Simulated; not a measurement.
# CH₆AsNO: one molecule under many settings

How do the results and run time of CH₆AsNO respond when the settings are drawn wide?

Computed with an electronic-structure code, Gaussian basis. Level: the settings change from run to run.

## 1. The geometry

The structure was relaxed beforehand with PBE0-D4 in a triple-zeta def2 set.

SMILES `N[AsH]CO`, 10 atoms, charge 0, spin multiplicity 1.

Atoms are counted from 1 here; the program's logs count them from 0.

Bond lengths: N1–As2 1.848 Å, N1–H5 1.012 Å, N1–H6 1.011 Å, As2–C3 1.989 Å, As2–H7 1.527 Å, C3–O4 1.409 Å, C3–H8 1.099 Å, C3–H9 1.092 Å, O4–H10 0.961 Å. Angles: As2–N1–H5 114.3°, As2–N1–H6 110.6°, H5–N1–H6 108.6°, N1–As2–C3 102.4°, N1–As2–H7 96.0°, C3–As2–H7 93.3°, As2–C3–O4 111.9°, As2–C3–H8 108.3°, As2–C3–H9 109.5°, O4–C3–H8 112.5°, O4–C3–H9 106.6°, H8–C3–H9 107.9°, C3–O4–H10 108.6°.

## 2. BLYP/def2-TZVPD

Options: charge -1, multiplicity 2, restricted open-shell orbitals, high accuracy.

in.yaml

```yaml
crystal:
  periodic: [false, false, false]
  atoms:
    - {symbol: N, position_ang: [-1.087372, 1.523434, 0.361928]}
    - {symbol: As, position_ang: [0.643205, 1.036933, -0.066597]}
    - {symbol: C, position_ang: [0.555576, -0.949858, -0.012089]}
    - {symbol: O, position_ang: [-0.031201, -1.481854, -1.177245]}
    - {symbol: H, position_ang: [-1.567537, 0.867845, 0.965318]}
    - {symbol: H, position_ang: [-1.637462, 1.653637, -0.475822]}
    - {symbol: H, position_ang: [1.195399, 1.139766, 1.353454]}
    - {symbol: H, position_ang: [1.570051, -1.335188, 0.161146]}
    - {symbol: H, position_ang: [-0.070326, -1.264668, 0.825030]}
    - {symbol: H, position_ang: [0.512666, -1.241148, -1.932223]}
basis:
  gaussian: {orbitals: def2-TZVPD}
total_charge: -1
magnetization: {spin_polarized: false, initial_magnetization: 1}
hamiltonian: {xc: {name: BLYP}}
accuracy: high
output: {forces: true}
```

Started as:

```bash
dft run in.yaml --threads 4 --pin off --events-out ev --progress --plain --max-ram 10444MiB
```

Standard output:

```text
Functional definition: BLYP
  name "BLYP"
  cite "Becke, Phys. Rev. A 38, 3098 (1988) doi:10.1103/PhysRevA.38.3098"
  cite "Lee, Yang & Parr, Phys. Rev. B 37, 785 (1988) doi:10.1103/PhysRevB.37.785"
  parameter beta = 0.0042
  parameter a = 0.04918
  parameter b = 0.132
  parameter c = 0.2533
  parameter d = 0.349
  exchange = b88_x(beta = beta)
  correlation = lyp_c(a = a, b = b, c = c, d = d)
3682 factors; integrals over basis functions are off by at most 4.5e-9 eV
mean field evaluation 1: about -65504.9536 eV, gradient 6.8e1 eV
mean field evaluation 2: about -65504.9516 eV, gradient 6.8e1 eV
mean field evaluation 4: about -65507.8990 eV, gradient 4.3e1 eV
mean field evaluation 8: about -65513.6981 eV, gradient 1.2e0 eV
mean field evaluation 16: about -65513.7071 eV, gradient 5.5e-3 eV
mean field evaluation 32: about -65513.7071 eV, gradient 8.0e-8 eV
mean field evaluation 64: about -65512.8185 eV, gradient 1.6e0 eV
mean field evaluation 96: about -65513.5269 eV, gradient 4.9e-1 eV
mean field -65513.70711121 eV, -2407.5843295514 hartree, gradient 2.4e-8 eV, S^2 0.750000; 8 other end points of the search recorded, 0 dependent functions left out
the calculation of the forces begins
reference -65513.70715999 eV, -2407.5843313439 hartree; 31, 30 occupied and 191, 192 virtual orbitals, 3682 factors
Total energy: -65513.70715999 eV, -2407.5843313439 hartree
Atom 0 at    -1.087372     1.523434     0.361928 Å, force    -0.484384     0.809890     0.554862 eV/Å
Atom 1 at     0.643205     1.036933    -0.066597 Å, force     0.861525     0.301494    -1.171493 eV/Å
Atom 2 at     0.555576    -0.949858    -0.012089 Å, force     0.124233    -0.057937     0.288590 eV/Å
Atom 3 at    -0.031201    -1.481854    -1.177245 Å, force    -0.912463    -0.771621     0.234091 eV/Å
Atom 4 at    -1.567537     0.867845     0.965318 Å, force    -0.254003    -0.332516     0.300390 eV/Å
Atom 5 at    -1.637462     1.653637    -0.475822 Å, force    -0.256635    -0.027117    -0.465819 eV/Å
Atom 6 at     1.195399     1.139766     1.353454 Å, force     0.086670    -0.023369     0.931785 eV/Å
Atom 7 at     1.570051    -1.335188     0.161146 Å, force     0.350521    -0.116437     0.066885 eV/Å
Atom 8 at    -0.070326    -1.264668     0.825030 Å, force    -0.050874    -0.006369     0.195059 eV/Å
Atom 9 at     0.512666    -1.241148    -1.932223 Å, force     0.535410     0.223983    -0.934350 eV/Å
Dipole moment:     0.301050     0.775773     0.417000 e Å
```

It took 32 s on 4 threads of Intel Xeon Platinum 8259CL at 2.50GHz, shared host; peak memory 1.5 GiB.

Largest force 1.485 eV/Å.

## 3. PBEsol/def2-SVP

Set apart from the defaults: atoms shaken by 0.08 Å, high accuracy.

in.yaml

```yaml
crystal:
  periodic: [false, false, false]
  atoms:
    - {symbol: N, position_ang: [-1.053576, 1.527037, 0.410986]}
    - {symbol: As, position_ang: [0.616793, 1.000671, -0.008501]}
    - {symbol: C, position_ang: [0.577637, -0.846425, 0.036484]}
    - {symbol: O, position_ang: [0.041365, -1.497285, -1.087146]}
    - {symbol: H, position_ang: [-1.587143, 0.936791, 1.035338]}
    - {symbol: H, position_ang: [-1.663287, 1.605919, -0.478645]}
    - {symbol: H, position_ang: [1.160848, 1.162541, 1.285273]}
    - {symbol: H, position_ang: [1.617499, -1.480947, 0.071697]}
    - {symbol: H, position_ang: [-0.015276, -1.250533, 0.722984]}
    - {symbol: H, position_ang: [0.557566, -1.266892, -1.971687]}
basis:
  gaussian: {orbitals: def2-SVP}
hamiltonian: {xc: {name: PBEsol}}
accuracy: high
```

Same command.

Standard output:

```text
Functional definition: PBEsol
  name "PBEsol"
  cite "Perdew et al., Phys. Rev. Lett. 100, 136406 (2008) doi:10.1103/PhysRevLett.100.136406"
  cite "Perdew, Burke & Ernzerhof, Phys. Rev. Lett. 77, 3865 (1996) doi:10.1103/PhysRevLett.77.3865"
  parent pbesol
  exchange = pbesol_x
  correlation = pbesol_c
2391 factors; integrals over basis functions are off by at most 4.7e-9 eV
mean field evaluation 1: about -65414.2022 eV, gradient 7.6e1 eV
mean field evaluation 2: about -65371.5401 eV, gradient 1.5e2 eV
mean field evaluation 4: about -65425.3522 eV, gradient 1.4e1 eV
mean field evaluation 8: about -65425.8243 eV, gradient 4.3e-1 eV
mean field evaluation 16: about -65425.8247 eV, gradient 1.5e-5 eV
mean field -65425.82469457 eV, -2404.3547103085 hartree, gradient 1.4e-8 eV, S^2 0.000000; 0 other end points of the search recorded, 0 dependent functions left out
reference -65425.82469783 eV, -2404.3547104286 hartree; 30, 30 occupied and 74, 74 virtual orbitals, 2391 factors
Total energy: -65425.82469783 eV, -2404.3547104286 hartree
```

Run time: 2.8 s. Hardware: 4 threads of Intel Xeon Platinum 8259CL at 2.50GHz, shared host; peak memory 0.31 GiB.

## 4. B2PLYP/def2-TZVPD

Set apart from the defaults: coordinates scaled by 0.92.

in.yaml

```yaml
crystal:
  periodic: [false, false, false]
  atoms:
    - {symbol: N, position_ang: [-1.000382, 1.401560, 0.332974]}
    - {symbol: As, position_ang: [0.591749, 0.953978, -0.061270]}
    - {symbol: C, position_ang: [0.511130, -0.873869, -0.011122]}
    - {symbol: O, position_ang: [-0.028705, -1.363305, -1.083066]}
    - {symbol: H, position_ang: [-1.442134, 0.798417, 0.888093]}
    - {symbol: H, position_ang: [-1.506465, 1.521346, -0.437756]}
    - {symbol: H, position_ang: [1.099767, 1.048584, 1.245178]}
    - {symbol: H, position_ang: [1.444447, -1.228373, 0.148254]}
    - {symbol: H, position_ang: [-0.064700, -1.163495, 0.759028]}
    - {symbol: H, position_ang: [0.471653, -1.141856, -1.777645]}
basis:
  gaussian: {orbitals: def2-TZVPD}
hamiltonian: {xc: {name: B2PLYP}}
output: {forces: true}
```

Same command.

Standard output:

```text
Functional definition: B2PLYP
  name "B2PLYP"
  cite "Grimme, J. Chem. Phys. 124, 034108 (2006) doi:10.1063/1.2148954"
  cite "Becke, Phys. Rev. A 38, 3098 (1988) doi:10.1103/PhysRevA.38.3098"
  cite "Lee, Yang & Parr, Phys. Rev. B 37, 785 (1988) doi:10.1103/PhysRevB.37.785"
  parameter a = 0.53
  parameter c = 0.27
  exchange = (1 - a)*b88_x + a*exact_x
  correlation = (1 - c)*lyp_c + c*(mp2_os + mp2_ss)
1522 factors; integrals over basis functions are off by at most 8.4e-4 eV
mean field evaluation 1: about -65483.5272 eV, gradient 6.6e1 eV
mean field evaluation 2: about -65483.5879 eV, gradient 6.6e1 eV
mean field evaluation 4: about -65491.1342 eV, gradient 5.3e0 eV
mean field evaluation 8: about -65491.1905 eV, gradient 4.1e-1 eV
mean field evaluation 16: about -65491.1908 eV, gradient 5.3e-5 eV
mean field -65491.19083505 eV, -2406.7568716646 hartree, gradient 2.9e-6 eV, S^2 0.000000; 0 other end points of the search recorded, 0 dependent functions left out
12 core orbitals not correlated: weight in the atoms' cores, before any rotation towards them, 1.000 or more for the frozen orbitals, at most 0.000 for the correlated occupied ones
reference -65491.19100570 eV, -2406.7568779357 hartree; 18, 18 occupied and 192, 192 virtual orbitals, 1522 factors
second order -28.78732648 eV of doubles, -0.00000000 eV of singles
the calculation of the forces begins
Total energy: -65498.96358385 eV, -2407.0425149142 hartree
Atom 0 at    -1.000382     1.401560     0.332974 Å, force    -0.001692     3.102559     1.535758 eV/Å
Atom 1 at     0.591749     0.953978    -0.061270 Å, force     3.967410     2.284119    -3.128953 eV/Å
Atom 2 at     0.511130    -0.873869    -0.011122 Å, force     0.898575     0.946038     1.576833 eV/Å
Atom 3 at    -0.028705    -1.363305    -1.083066 Å, force    -5.172887    -3.623275    -1.288613 eV/Å
Atom 4 at    -1.442134     0.798417     0.888093 Å, force    -2.349217    -2.755809     3.008093 eV/Å
Atom 5 at    -1.506465     1.521346    -0.437756 Å, force    -2.759613     0.981170    -3.705522 eV/Å
Atom 6 at     1.099767     1.048584     1.245178 Å, force     1.299049     0.342559     2.547703 eV/Å
Atom 7 at     1.444447    -1.228373     0.148254 Å, force     3.425347    -1.315917     0.828073 eV/Å
Atom 8 at    -0.064700    -1.163495     0.759028 Å, force    -1.976767    -1.036106     3.169185 eV/Å
Atom 9 at     0.471653    -1.141856    -1.777645 Å, force     2.669795     1.074662    -4.542558 eV/Å
Dipole moment:     0.017324    -0.185100     0.005060 e Å
```

Wall time 14 s (4 threads of Intel Xeon Platinum 8259CL at 2.50GHz, shared host); peak memory 0.8 GiB.

Largest force 6.446 eV/Å, dipole 0.89 D.

## 5. revPBE0/def2-SVPD

Set apart from the defaults: atoms shaken by 0.15 Å.

in.yaml

```yaml
crystal:
  periodic: [false, false, false]
  atoms:
    - {symbol: N, position_ang: [-0.948394, 1.694489, 0.390730]}
    - {symbol: As, position_ang: [0.477845, 0.977908, -0.143013]}
    - {symbol: C, position_ang: [0.662824, -0.907800, -0.106442]}
    - {symbol: O, position_ang: [-0.281216, -1.356639, -0.944793]}
    - {symbol: H, position_ang: [-1.327848, 0.830977, 0.994753]}
    - {symbol: H, position_ang: [-1.688961, 1.673178, -0.563889]}
    - {symbol: H, position_ang: [0.922261, 1.079670, 1.111694]}
    - {symbol: H, position_ang: [1.446199, -1.387119, 0.089976]}
    - {symbol: H, position_ang: [-0.093332, -1.216877, 0.891214]}
    - {symbol: H, position_ang: [0.460672, -1.169005, -1.900434]}
basis:
  gaussian: {orbitals: def2-SVPD}
hamiltonian: {xc: {name: revPBE0}}
output: {forces: true}
```

The command is unchanged.

Standard output:

```text
Functional definition: revPBE0
  name "revPBE0"
  cite "Zhang & Yang, Phys. Rev. Lett. 80, 890 (1998) doi:10.1103/PhysRevLett.80.890"
  cite "Adamo & Barone, J. Chem. Phys. 110, 6158 (1999) doi:10.1063/1.478522"
  cite "Perdew, Burke & Ernzerhof, Phys. Rev. Lett. 77, 3865 (1996) doi:10.1103/PhysRevLett.77.3865"
  parameter a = 0.25
  parameter kappa = 1.245
  parameter beta = 0.06672455060314922
  exchange = (1 - a)*pbe_x(kappa = kappa, mu = beta*pi^2/3) + a*exact_x
  correlation = pbe_c(beta = beta)
1456 factors; integrals over basis functions are off by at most 1.1e-3 eV
mean field evaluation 1: about -65482.5597 eV, gradient 6.0e1 eV
mean field evaluation 2: about -65470.2301 eV, gradient 9.6e1 eV
mean field evaluation 4: about -65490.1751 eV, gradient 5.2e0 eV
mean field evaluation 8: about -65490.2812 eV, gradient 3.5e-1 eV
mean field evaluation 16: about -65490.2815 eV, gradient 6.0e-5 eV
mean field -65490.28146649 eV, -2406.7234529862 hartree, gradient 1.8e-5 eV, S^2 0.000000; 0 other end points of the search recorded, 0 dependent functions left out
the calculation of the forces begins
reference -65490.28150796 eV, -2406.7234545104 hartree; 30, 30 occupied and 119, 119 virtual orbitals, 1456 factors
Total energy: -65490.28150796 eV, -2406.7234545104 hartree
Atom 0 at    -0.948394     1.694489     0.390730 Å, force    -9.477222    -1.938344    -0.907883 eV/Å
Atom 1 at     0.477845     0.977908    -0.143013 Å, force     6.480456     0.542627    -6.727151 eV/Å
Atom 2 at     0.662824    -0.907800    -0.106442 Å, force   -11.378670     3.294823     5.758982 eV/Å
Atom 3 at    -0.281216    -1.356639    -0.944793 Å, force     3.430583    -0.974226    -8.724932 eV/Å
Atom 4 at    -1.327848     0.830977     0.994753 Å, force    -0.138697     2.733290    -0.960586 eV/Å
Atom 5 at    -1.688961     1.673178    -0.563889 Å, force     2.380562     0.270564     3.764386 eV/Å
Atom 6 at     0.922261     1.079670     1.111694 Å, force     2.850783     0.609094     4.891468 eV/Å
Atom 7 at     1.446199    -1.387119     0.089976 Å, force     7.684630    -4.237777     1.026464 eV/Å
Atom 8 at    -0.093332    -1.216877     0.891214 Å, force     2.524754     0.907399    -1.001400 eV/Å
Atom 9 at     0.460672    -1.169005    -1.900434 Å, force    -4.357178    -1.207450     2.880653 eV/Å
Dipole moment:     0.028890    -0.251566    -0.056305 e Å
```

Wall time 3.7 s (4 threads of Intel Xeon Platinum 8259CL at 2.50GHz, shared host); peak memory 0.41 GiB.

Largest force 13.172 eV/Å, dipole 1.25 D.

## 6. wB97M-V/cc-pVDZ

This run has relativity set to scalar, high accuracy.

in.yaml

```yaml
crystal:
  periodic: [false, false, false]
  atoms:
    - {symbol: N, position_ang: [-1.087372, 1.523434, 0.361928]}
    - {symbol: As, position_ang: [0.643205, 1.036933, -0.066597]}
    - {symbol: C, position_ang: [0.555576, -0.949858, -0.012089]}
    - {symbol: O, position_ang: [-0.031201, -1.481854, -1.177245]}
    - {symbol: H, position_ang: [-1.567537, 0.867845, 0.965318]}
    - {symbol: H, position_ang: [-1.637462, 1.653637, -0.475822]}
    - {symbol: H, position_ang: [1.195399, 1.139766, 1.353454]}
    - {symbol: H, position_ang: [1.570051, -1.335188, 0.161146]}
    - {symbol: H, position_ang: [-0.070326, -1.264668, 0.825030]}
    - {symbol: H, position_ang: [0.512666, -1.241148, -1.932223]}
basis:
  gaussian: {orbitals: cc-pVDZ}
hamiltonian: {xc: {name: wB97M-V}, pseudopotentials: {relativity: scalar}}
accuracy: high
```

The command is unchanged.

Standard output:

```text
Functional definition: wB97M-V
  name "wB97M-V"
  cite "Mardirossian & Head-Gordon, J. Chem. Phys. 144, 214110 (2016) doi:10.1063/1.4952647"
  cite "Becke, J. Chem. Phys. 107, 8554 (1997) doi:10.1063/1.475007"
  cite "Vydrov & Van Voorhis, J. Chem. Phys. 133, 244103 (2010) doi:10.1063/1.3521275"
  # Of w^i u^j: cxij and so on, Table III.
  parameter omega = 0.3/bohr
  parameter cx = 0.15
  parameter cx01 = 1.007
  parameter cx10 = 0.259
  parameter css00 = 0.443
  parameter css04 = -1.437
  parameter css10 = -4.535
  parameter css20 = -3.390
  parameter css43 = 4.278
  parameter cos00 = 1.000
  parameter cos10 = 1.358
  parameter cos20 = 2.924
  parameter cos21 = -8.812
  parameter cos60 = -1.390
  parameter cos61 = 9.142
  parameter b = 6.0
  parameter c = 0.01
  gx(w, u) = 1 - cx + cx01*u + cx10*w
  gss(w, u) = css00 + css04*u^4 + css10*w + css20*w^2 + css43*w^4*u^3
  gos(w, u) = cos00 + cos10*w + (cos20 + cos21*u)*w^2 + (cos60 + cos61*u)*w^6
  exchange = spin_sum(e_x_unif_sr(omega)*gx(b97_w, b97_u_x)) + cx*exact_x_sr(omega) + exact_x_lr(omega)
  correlation = spin_sum(e_c_pw_mod_same_spin*gss(b97_w, b97_u_same))
      + integral(e_c_pw_mod_opposite_spin*gos(b97_w_opposite, b97_u_opposite)) + vv10(b, c)
2334 factors; integrals over basis functions are off by at most 4.8e-9 eV
384 factors; integrals over basis functions are off by at most 2.2e-9 eV
mean field evaluation 1: about -66031.7036 eV, gradient 5.0e1 eV
mean field evaluation 2: about -66031.8799 eV, gradient 5.1e1 eV
mean field evaluation 4: about -66036.6973 eV, gradient 1.7e0 eV
mean field evaluation 8: about -66036.8487 eV, gradient 8.8e-2 eV
mean field evaluation 16: about -66036.8488 eV, gradient 7.1e-5 eV
mean field -66036.84875667 eV, -2426.8094304237 hartree, gradient 3.6e-8 eV, S^2 0.000000; 0 other end points of the search recorded, 0 dependent functions left out
reference -66036.84876084 eV, -2426.8094305772 hartree; 30, 30 occupied and 69, 69 virtual orbitals, 2334 factors
Total energy: -66036.84876084 eV, -2426.8094305772 hartree
Relativity: scalar
```

Run time: 22 s. Hardware: 4 threads of Intel Xeon Platinum 8259CL at 2.50GHz, shared host; peak memory 0.76 GiB.

## 7. r2SCAN50/pcseg-2

Changes to in.yaml since step 6:

```diff
@@ -14,4 +14,3 @@
 basis:
-  gaussian: {orbitals: cc-pVDZ}
-hamiltonian: {xc: {name: wB97M-V}, pseudopotentials: {relativity: scalar}}
-accuracy: high
+  gaussian: {orbitals: pcseg-2}
+hamiltonian: {xc: {name: r2SCAN50}}
```

Same command.

Standard output:

```text
Functional definition: r2SCAN50
  name "r2SCAN50"
  cite "Bursch, Neugebauer, Ehlert & Grimme, J. Chem. Phys. 156, 134105 (2022) doi:10.1063/5.0086040"
  cite "Furness, Kaplan, Ning, Perdew & Sun, J. Phys. Chem. Lett. 11, 8208 (2020) doi:10.1021/acs.jpclett.0c02405"
  cite "Furness, Kaplan, Ning, Perdew & Sun, J. Phys. Chem. Lett. 11, 9248 (2020) doi:10.1021/acs.jpclett.0c03077"
  parent r2scan
  parameter a = 0.5
  parameter k0 = 0.174
  parameter k1 = 0.065
  parameter a1 = 4.9479
  exchange = (1 - a)*r2scan_x(k0 = k0, k1 = k1, a1 = a1) + a*exact_x
  correlation = r2scan_c
1258 factors; their error is unknown
mean field evaluation 1: about -65503.3085 eV, gradient 5.9e1 eV
mean field evaluation 2: about -65501.9555 eV, gradient 6.4e1 eV
mean field evaluation 4: about -65509.9523 eV, gradient 2.4e0 eV
mean field evaluation 8: about -65509.9662 eV, gradient 2.6e-2 eV
mean field evaluation 16: about -65510.6681 eV, gradient 1.4e-4 eV
mean field -65510.66807446 eV, -2407.4726470107 hartree, gradient 3.2e-5 eV, S^2 0.000000; 0 other end points of the search recorded, 0 dependent functions left out
reference -65510.66808293 eV, -2407.4726473218 hartree; 30, 30 occupied and 187, 187 virtual orbitals, 1258 factors
Total energy: -65510.66808293 eV, -2407.4726473218 hartree
```

Wall time 3.4 s (4 threads of Intel Xeon Platinum 8259CL at 2.50GHz, shared host); peak memory 0.44 GiB.

## 8. r2SCAN/def2-TZVP

Options: charge +1, multiplicity 2, rVV10 dispersion.

Changes to in.yaml since step 7:

```diff
@@ -14,3 +14,5 @@
 basis:
-  gaussian: {orbitals: pcseg-2}
-hamiltonian: {xc: {name: r2SCAN50}}
+  gaussian: {orbitals: def2-TZVP}
+total_charge: 1
+magnetization: {spin_polarized: true, initial_magnetization: 1}
+hamiltonian: {xc: {name: r2SCAN}, dispersion: rvv10}
```

The command is unchanged.

Standard output:

```text
Functional definition: r2SCAN+rVV10
  name "r2SCAN+rVV10"
  cite "Furness, Kaplan, Ning, Perdew & Sun, J. Phys. Chem. Lett. 11, 8208 (2020) doi:10.1021/acs.jpclett.0c02405"
  cite "Furness, Kaplan, Ning, Perdew & Sun, J. Phys. Chem. Lett. 11, 9248 (2020) doi:10.1021/acs.jpclett.0c03077"
  cite "Vydrov & Van Voorhis, J. Chem. Phys. 133, 244103 (2010) doi:10.1063/1.3521275"
  cite "Sabatini, Gorni & de Gironcoli, Phys. Rev. B 87, 041108(R) (2013) doi:10.1103/PhysRevB.87.041108"
  cite "Ning et al., Phys. Rev. B 106, 075422 (2022) doi:10.1103/PhysRevB.106.075422"
  parent "r2scan"
  parameter k0 = 0.174
  parameter k1 = 0.065
  parameter a1 = 4.9479
  exchange = r2scan_x(k0 = k0, k1 = k1, a1 = a1)
  correlation = r2scan_c + rvv10(11.95, 0.0093)
1123 factors; their error is unknown
mean field evaluation 1: about -65474.4248 eV, gradient 8.1e1 eV
mean field evaluation 2: about -65301.9149 eV, gradient 1.8e2 eV
mean field evaluation 4: about -65493.7338 eV, gradient 4.0e1 eV
mean field evaluation 8: about -65500.6784 eV, gradient 1.2e0 eV
mean field evaluation 16: about -65500.6629 eV, gradient 2.9e-2 eV
mean field evaluation 32: about -65499.3471 eV, gradient 1.0e1 eV
mean field -65500.66288888 eV, -2407.1049632223 hartree, gradient 4.5e-5 eV, S^2 0.755722; 4 other end points of the search recorded, 0 dependent functions left out
reference -65500.66290041 eV, -2407.1049636462 hartree; 30, 29 occupied and 147, 148 virtual orbitals, 1123 factors
Total energy: -65500.66290041 eV, -2407.1049636462 hartree
```

Wall time 10 s (4 threads of Intel Xeon Platinum 8259CL at 2.50GHz, shared host); peak memory 0.38 GiB.

⟨S²⟩ 0.756.

[end of part 1 of 2]
